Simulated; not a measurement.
**AlH₅N₂Si: a spread of methods and bases**

How do the results and run time of AlH₅N₂Si respond when the settings are drawn wide?

Method: the settings change from run to run; program: unnamed code, Gaussian basis.

### 1 The relaxed structure

The structure was relaxed beforehand with PBE0-D4 in a triple-zeta def2 set.

SMILES `[NH2][Al]1[NH][SiH2]1`, 9 atoms, charge 0, spin multiplicity 1.

Atoms are counted from 1 here; the program's logs count them from 0.

Bond lengths: N1–Al2 1.760 Å, N1–H5 1.007 Å, N1–H6 1.006 Å, Al2–N3 1.774 Å, Al2–Si4 2.292 Å, N3–Si4 1.764 Å, N3–H7 1.009 Å, Si4–H8 1.494 Å, Si4–H9 1.494 Å. Angles: Al2–N1–H5 125.2°, Al2–N1–H6 124.4°, H5–N1–H6 110.5°, N1–Al2–N3 137.8°, N1–Al2–Si4 172.8°, N3–Al2–Si4 49.4°, Al2–N3–Si4 80.8°, Al2–N3–H7 150.0°, Si4–N3–H7 129.3°, Al2–Si4–N3 49.8°, Al2–Si4–H8 126.9°, Al2–Si4–H9 126.9°, N3–Si4–H8 116.3°, N3–Si4–H9 116.3°, H8–Si4–H9 105.6°.

### 2 wB97X/6-31G

This run has atoms shaken by 0.08 Å, finite nuclei, high accuracy.

in.yaml reads:

```yaml
crystal:
  periodic: [false, false, false]
  atoms:
    - {symbol: N, position_ang: [-0.520695, 1.954862, -1.207040]}
    - {symbol: Al, position_ang: [-0.399743, 0.500186, -0.285611]}
    - {symbol: N, position_ang: [0.999741, -0.618141, 0.188375]}
    - {symbol: Si, position_ang: [-0.350390, -1.415240, 1.015918]}
    - {symbol: H, position_ang: [0.229692, 2.434487, -1.935229]}
    - {symbol: H, position_ang: [-1.444780, 2.675481, -1.122639]}
    - {symbol: H, position_ang: [2.000305, -1.075100, -0.084980]}
    - {symbol: H, position_ang: [-0.735099, -2.907196, 0.709202]}
    - {symbol: H, position_ang: [0.086826, -1.414168, 2.631665]}
basis:
  gaussian: {orbitals: 6-31G, nuclear_model: gaussian}
hamiltonian: {xc: {name: wB97X}}
accuracy: high
```

On the command line:

```bash
> dft run in.yaml --threads 2 --pin off --events-out ev --progress --plain --max-ram 4352MiB
```

The program printed:

```text
Functional definition: wB97X
  name "wB97X"
  cite "Chai & Head-Gordon, J. Chem. Phys. 128, 084106 (2008) doi:10.1063/1.2834918"
  cite "Becke, J. Chem. Phys. 107, 8554 (1997) doi:10.1063/1.475007"
  parameter omega = 0.3/bohr
  parameter cx = 0.157706
  parameter cx1 = 0.726479
  parameter cx2 = 1.04760
  parameter cx3 = -5.70635
  parameter cx4 = 13.2794
  parameter css1 = -4.33879
  parameter css2 = 18.2308
  parameter css3 = -31.7430
  parameter css4 = 17.2901
  parameter cos1 = 2.37031
  parameter cos2 = -11.3995
  parameter cos3 = 6.58405
  parameter cos4 = -3.78132
  # The coefficients of nought are those of the uniform gas.
  exchange = spin_sum(e_x_unif_sr(omega)*poly(b97_u_x, 1 - cx, cx1, cx2, cx3, cx4)) + cx*exact_x_sr(omega)
      + exact_x_lr(omega)
  correlation = spin_sum(e_c_pw_same_spin*poly(b97_u_same, 1, css1, css2, css3, css4))
      + integral(e_c_pw_opposite_spin*poly(b97_u_opposite, 1, cos1, cos2, cos3, cos4))
1379 factors; integrals over basis functions are off by at most 3.8e-9 eV
394 factors; integrals over basis functions are off by at most 2.4e-9 eV
mean field evaluation 1: about -17521.6409 eV, gradient 6.5e1 eV
mean field evaluation 2: about -17517.1606 eV, gradient 7.7e1 eV
mean field evaluation 4: about -17530.6892 eV, gradient 4.5e0 eV
mean field evaluation 8: about -17530.8226 eV, gradient 9.8e-2 eV
mean field evaluation 16: about -17530.8228 eV, gradient 1.4e-4 eV
mean field -17530.82275754 eV, -644.2458535210 hartree, gradient 4.1e-8 eV, S^2 0.000000; 0 other end points of the search recorded, 0 dependent functions left out
reference -17530.82275384 eV, -644.2458533850 hartree; 23, 23 occupied and 31, 31 virtual orbitals, 1379 factors
Total energy: -17530.82275384 eV, -644.2458533850 hartree
```

It took 13 s on 2 threads of Arm Neoverse V1, shared host; peak memory 0.43 GiB.

### 3 BLYP/def2-SVPD

This run has relativity set to scalar, the search for lower states set to full.

in.yaml reads:

```yaml
crystal:
  periodic: [false, false, false]
  atoms:
    - {symbol: N, position_ang: [-0.544395, 1.930450, -1.184747]}
    - {symbol: Al, position_ang: [-0.284442, 0.476531, -0.228109]}
    - {symbol: N, position_ang: [1.020743, -0.689007, 0.061067]}
    - {symbol: Si, position_ang: [-0.216545, -1.382813, 1.110382]}
    - {symbol: H, position_ang: [0.137428, 2.353790, -1.793293]}
    - {symbol: H, position_ang: [-1.402568, 2.455996, -1.197651]}
    - {symbol: H, position_ang: [1.961428, -1.007565, -0.114199]}
    - {symbol: H, position_ang: [-0.685746, -2.757626, 0.759767]}
    - {symbol: H, position_ang: [0.102496, -1.425956, 2.569679]}
basis:
  gaussian: {orbitals: def2-SVPD}
hamiltonian: {xc: {name: BLYP}, pseudopotentials: {relativity: scalar}}
scf: {lower_state_search: full}
```

Launched as before.

The program printed:

```text
Functional definition: BLYP
  name "BLYP"
  cite "Becke, Phys. Rev. A 38, 3098 (1988) doi:10.1103/PhysRevA.38.3098"
  cite "Lee, Yang & Parr, Phys. Rev. B 37, 785 (1988) doi:10.1103/PhysRevB.37.785"
  parameter beta = 0.0042
  parameter a = 0.04918
  parameter b = 0.132
  parameter c = 0.2533
  parameter d = 0.349
  exchange = b88_x(beta = beta)
  correlation = lyp_c(a = a, b = b, c = c, d = d)
1127 factors; their error is unknown
mean field evaluation 1: about -17535.7374 eV, gradient 9.9e1 eV
mean field evaluation 2: about -17416.3794 eV, gradient 1.9e2 eV
mean field evaluation 4: about -17553.4297 eV, gradient 3.4e1 eV
mean field evaluation 8: about -17556.4265 eV, gradient 1.5e-1 eV
mean field evaluation 16: about -17556.3732 eV, gradient 2.7e-4 eV
mean field evaluation 32: about -17527.6519 eV, gradient 7.7e1 eV
mean field -17556.37319887 eV, -645.1848149214 hartree, gradient 7.6e-5 eV, S^2 0.000000; 2 other end points of the search recorded, 0 dependent functions left out
reference -17556.37358477 eV, -645.1848291028 hartree; 23, 23 occupied and 105, 105 virtual orbitals, 1127 factors
Total energy: -17556.37358477 eV, -645.1848291028 hartree
Relativity: scalar
```

It took 3.3 s on 2 threads of Arm Neoverse V1, shared host.

### 4 MP2/aug-cc-pVDZ

Options: high accuracy.

in.yaml: that of step 3 with these lines changed.

```diff
@@ -13,4 +13,6 @@
 basis:
-  gaussian: {orbitals: def2-SVPD}
-hamiltonian: {xc: {name: BLYP}, pseudopotentials: {relativity: scalar}}
-scf: {lower_state_search: full}
+  gaussian: {orbitals: aug-cc-pVDZ}
+hamiltonian: {xc: {name: HF}}
+correlation: {method: mp2}
+accuracy: high
+output: {forces: true}
```

Launched as before.

The program printed, shortened:

```text
Functional definition: HF
  name "HF"
  cite "Fock, Z. Phys. 61, 126 (1930) doi:10.1007/BF01340294"
  parent pbe
[...]
2862 factors; integrals over basis functions are off by at most 3.4e-9 eV
[...]
mean field -17488.91939878 eV, -642.7059334899 hartree, gradient 1.8e-8 eV, S^2 0.000000; 0 other end points of the search recorded, 0 dependent functions left out
12 core orbitals not correlated: weight in the atoms' cores, before any rotation towards them, 1.000 or more for the frozen orbitals, at most 0.000 for the correlated occupied ones
reference -17488.91939878 eV, -642.7059334899 hartree; 11, 11 occupied and 122, 122 virtual orbitals, 2862 factors
second order -14.34674081 eV of doubles, -0.00000000 eV of singles
[...]
Total energy: -17503.26613959 eV, -643.2331664900 hartree
Atom 0 at    -0.544395     1.930450    -1.184747 Å, force    -0.121136     0.490972    -0.308493 eV/Å
Atom 1 at    -0.284442     0.476531    -0.228109 Å, force    -0.554312     0.168457     0.117448 eV/Å
Atom 2 at     1.020743    -0.689007     0.061067 Å, force     1.145814    -0.123805    -0.407911 eV/Å
Atom 3 at    -0.216545    -1.382813     1.110382 Å, force    -0.799903    -0.734476     0.888856 eV/Å
Atom 4 at     0.137428     2.353790    -1.793293 Å, force     0.236845     0.158746    -0.219960 eV/Å
Atom 5 at    -1.402568     2.455996    -1.197651 Å, force    -0.308899     0.214768    -0.023493 eV/Å
Atom 6 at     1.961428    -1.007565    -0.114199 Å, force     0.412344    -0.117411    -0.093216 eV/Å
Atom 7 at    -0.685746    -2.757626     0.759767 Å, force    -0.027245    -0.065619    -0.026872 eV/Å
Atom 8 at     0.102496    -1.425956     2.569679 Å, force     0.016493     0.008368     0.073640 eV/Å
Dipole moment:     0.052015     0.367734    -0.293224 e Å
```

It took 16 s on 2 threads of Arm Neoverse V1, shared host; peak memory 0.69 GiB.

Largest force 1.403 eV/Å, dipole 2.27 D.

### 5 r2SCAN0/pcseg-2

This run has atoms shaken by 0.03 Å, high accuracy, the search for lower states set to full.

in.yaml reads:

```yaml
crystal:
  periodic: [false, false, false]
  atoms:
    - {symbol: N, position_ang: [-0.563763, 1.904099, -1.241672]}
    - {symbol: Al, position_ang: [-0.305622, 0.510763, -0.197031]}
    - {symbol: N, position_ang: [0.989125, -0.656806, 0.096678]}
    - {symbol: Si, position_ang: [-0.255582, -1.362522, 1.112025]}
    - {symbol: H, position_ang: [0.149402, 2.400225, -1.797542]}
    - {symbol: H, position_ang: [-1.444102, 2.507791, -1.192120]}
    - {symbol: H, position_ang: [1.943606, -1.007608, -0.167395]}
    - {symbol: H, position_ang: [-0.718264, -2.779922, 0.780903]}
    - {symbol: H, position_ang: [0.127378, -1.398998, 2.603968]}
basis:
  gaussian: {orbitals: pcseg-2}
hamiltonian: {xc: {name: r2SCAN0}}
accuracy: high
scf: {lower_state_search: full}
output: {forces: true}
```

Launched as before.

The program printed, shortened:

```text
Functional definition: r2SCAN0
  name "r2SCAN0"
  cite "Bursch, Neugebauer, Ehlert & Grimme, J. Chem. Phys. 156, 134105 (2022) doi:10.1063/5.0086040"
  cite "Furness, Kaplan, Ning, Perdew & Sun, J. Phys. Chem. Lett. 11, 8208 (2020) doi:10.1021/acs.jpclett.0c02405"
  cite "Furness, Kaplan, Ning, Perdew & Sun, J. Phys. Chem. Lett. 11, 9248 (2020) doi:10.1021/acs.jpclett.0c03077"
  parent r2scan
[...]
3595 factors; integrals over basis functions are off by at most 2.1e-8 eV
[...]
mean field -17535.06390051 eV, -644.4017126506 hartree, gradient 9.2e-9 eV, S^2 0.000000; 0 other end points of the search recorded, 0 dependent functions left out
[...]
reference -17535.06390163 eV, -644.4017126915 hartree; 23, 23 occupied and 175, 175 virtual orbitals, 3595 factors
Total energy: -17535.06390163 eV, -644.4017126915 hartree
Atom 0 at    -0.563763     1.904099    -1.241672 Å, force    -1.283096     1.950507    -0.317871 eV/Å
Atom 1 at    -0.305622     0.510763    -0.197031 Å, force     0.090925     0.094608    -0.246808 eV/Å
Atom 2 at     0.989125    -0.656806     0.096678 Å, force     1.494061    -0.579827    -0.694611 eV/Å
Atom 3 at    -0.255582    -1.362522     1.112025 Å, force     0.319232    -0.588433     0.836639 eV/Å
Atom 4 at     0.149402     2.400225    -1.797542 Å, force    -0.859144    -0.636424     0.667057 eV/Å
Atom 5 at    -1.444102     2.507791    -1.192120 Å, force     2.102598    -1.424621    -0.164687 eV/Å
Atom 6 at     1.943606    -1.007608    -0.167395 Å, force    -1.695689     0.597723     0.584640 eV/Å
Atom 7 at    -0.718264    -2.779922     0.780903 Å, force     0.164668     0.628818     0.102332 eV/Å
Atom 8 at     0.127378    -1.398998     2.603968 Å, force    -0.333554    -0.042351    -0.766690 eV/Å
Dipole moment:     0.038902     0.428859    -0.300316 e Å
```

Wall time 35 s (2 threads of Arm Neoverse V1, shared host); peak memory 1.1 GiB.

Largest force 2.545 eV/Å, dipole 2.52 D.

### 6 PBEsol/aug-pcseg-2

Set apart from the defaults: charge +1, multiplicity 2, restricted open-shell orbitals, D3(BJ) with three-body dispersion.

in.yaml reads:

```yaml
crystal:
  periodic: [false, false, false]
  atoms:
    - {symbol: N, position_ang: [-0.544395, 1.930450, -1.184747]}
    - {symbol: Al, position_ang: [-0.284442, 0.476531, -0.228109]}
    - {symbol: N, position_ang: [1.020743, -0.689007, 0.061067]}
    - {symbol: Si, position_ang: [-0.216545, -1.382813, 1.110382]}
    - {symbol: H, position_ang: [0.137428, 2.353790, -1.793293]}
    - {symbol: H, position_ang: [-1.402568, 2.455996, -1.197651]}
    - {symbol: H, position_ang: [1.961428, -1.007565, -0.114199]}
    - {symbol: H, position_ang: [-0.685746, -2.757626, 0.759767]}
    - {symbol: H, position_ang: [0.102496, -1.425956, 2.569679]}
basis:
  gaussian: {orbitals: aug-pcseg-2}
total_charge: 1
magnetization: {spin_polarized: false, initial_magnetization: 1}
hamiltonian: {xc: {name: PBEsol}, dispersion: d3bjatm}
```

The command is unchanged.

The program printed, shortened:

```text
Functional definition: PBEsol
  name "PBEsol"
  cite "Perdew et al., Phys. Rev. Lett. 100, 136406 (2008) doi:10.1103/PhysRevLett.100.136406"
  cite "Perdew, Burke & Ernzerhof, Phys. Rev. Lett. 77, 3865 (1996) doi:10.1103/PhysRevLett.77.3865"
  parent pbesol
[...]
1319 factors; their error is unknown
[...]
mean field -17480.10713584 eV, -642.3820887999 hartree, gradient 1.0e-5 eV, S^2 0.750000; 8 other end points of the search recorded, 0 dependent functions left out
reference -17480.10720373 eV, -642.3820912949 hartree; 23, 22 occupied and 284, 285 virtual orbitals, 1319 factors
Total energy: -17480.18051536 eV, -642.3847854475 hartree
```

Wall time 76 s (2 threads of Arm Neoverse V1, shared host); peak memory 1.3 GiB.

(Continued in part 2 of 2.)
